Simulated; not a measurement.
# Ti4C: the cost of one run

Computed with an electronic-structure code (DFT PBE, scalar-relativistic, plane waves, PAW, unless a step's input says otherwise).

2 further runs of the same task are left out: 2 set aside as unsound or not needed. Runs told in other sessions of the task aren't counted.

### Step 1. Starting point

Symmetry: Pmm2, No. 25, orthorhombic system. Conventional cell: a = 2.908 Å, b = 4.112 Å, c = 19.654 Å, α = 90.00°, β = 90.00°, γ = 90.00°. Ti (site symmetry mm2) is surrounded by 7 Ti at 2.76 to 2.91 Å. Ti (site symmetry mm2) has 11 Ti at 2.70 to 2.91 Å in its first shell of neighbours. Ti (site symmetry mm2) is surrounded by 11 Ti at 2.76 to 2.91 Å. Around C (site symmetry mm2) lie 1 Ti at 2.36 Å.

Coordinates:

```
CELL_PARAMETERS angstrom
2.90754 0.00000 0.00000
0.00000 4.11189 0.00000
0.00000 0.00000 19.65357
ATOMIC_POSITIONS crystal
Ti 0.50000 0.50000 0.20353
Ti 0.00000 0.00000 0.27750
Ti 0.50000 0.50000 0.34395
Ti 0.00000 0.00000 0.41486
C 0.00000 0.00000 0.53494
```

This is the geometry of the first run shown, built on a cell relaxed beforehand with the same method.

### Step 2. The scan

Atoms count from 1 in the order of the input.

C is moved over the surface cell; relaxed at each place: the height of the adsorbate's atoms; substrate rigid; the origin of the map has the adsorbate above Ti4.

First coordinate, position of C5 along the first surface vector, from above Ti4: 6 values from 0.000 to 0.833, periodic. Second coordinate, position of C5 along the second surface vector, from above Ti4: 10 values from 0.0 to 0.9, periodic.

Relaxed at each point: the height of the adsorbate's atoms; substrate rigid. Points are written as (first, second).

The two vectors of the plane (Å): (2.908, 0.000, 0.000); (0.000, 4.112, 0.000).

### Step 3. Grid point (0/6, 0/10) of the map's two axes

Contents of input.yaml:

```yaml
crystal:
  lattice:
    - [2.9075446938, 0.0, 0.0]
    - [0.0, 4.1118891392, 0.0]
    - [0.0, 0.0, 19.6535692687]
  atoms:
    - { symbol: Ti, position: [0.5, 0.5, 0.2035253722] }
    - { symbol: Ti, position: [0.0, 0.0, 0.2774952616] }
    - { symbol: Ti, position: [0.5, 0.5, 0.3439484703] }
    - { symbol: Ti, position: [0.0, 0.0, 0.414864555] }
    - { symbol: C, position: [0.0, 0.0, 0.5349445246] }
basis:
  ecutwfc: 420
kpoints:
  mp_grid: { grid: [9, 7, 1] }
hamiltonian:
  xc: pbe
  pseudopotentials: { kind: paw, paw: { folder: soft_1 } }
scf:
  occupations: { method: gaussian, width: 0.1 }
output:
  forces: true
  eigenvalues: true
  write_density: true
  write_potential: true
  elf: true
  volumetric_format: npy
relax:
  adjacent_minimum: "off"
  f_tol: 0.025
  max_steps: 16
  constraints: [{ sites: [0, 1, 2, 3] }, { sites: [4], fix: xy }]
efield:
  axis: 3
  dipole_correction: true
  ramp_width: 0.04
```

Run with:

```sh
> dft run input.yaml --threads 1 --pin off --max-ram 3072MiB --backend cpu --events-out ev --progress --plain --runs-dir out
```

What time and memory should one allow on 1 thread of Arm Neoverse V2, shared host?

About 89 s, with a peak of 0.45 GiB.
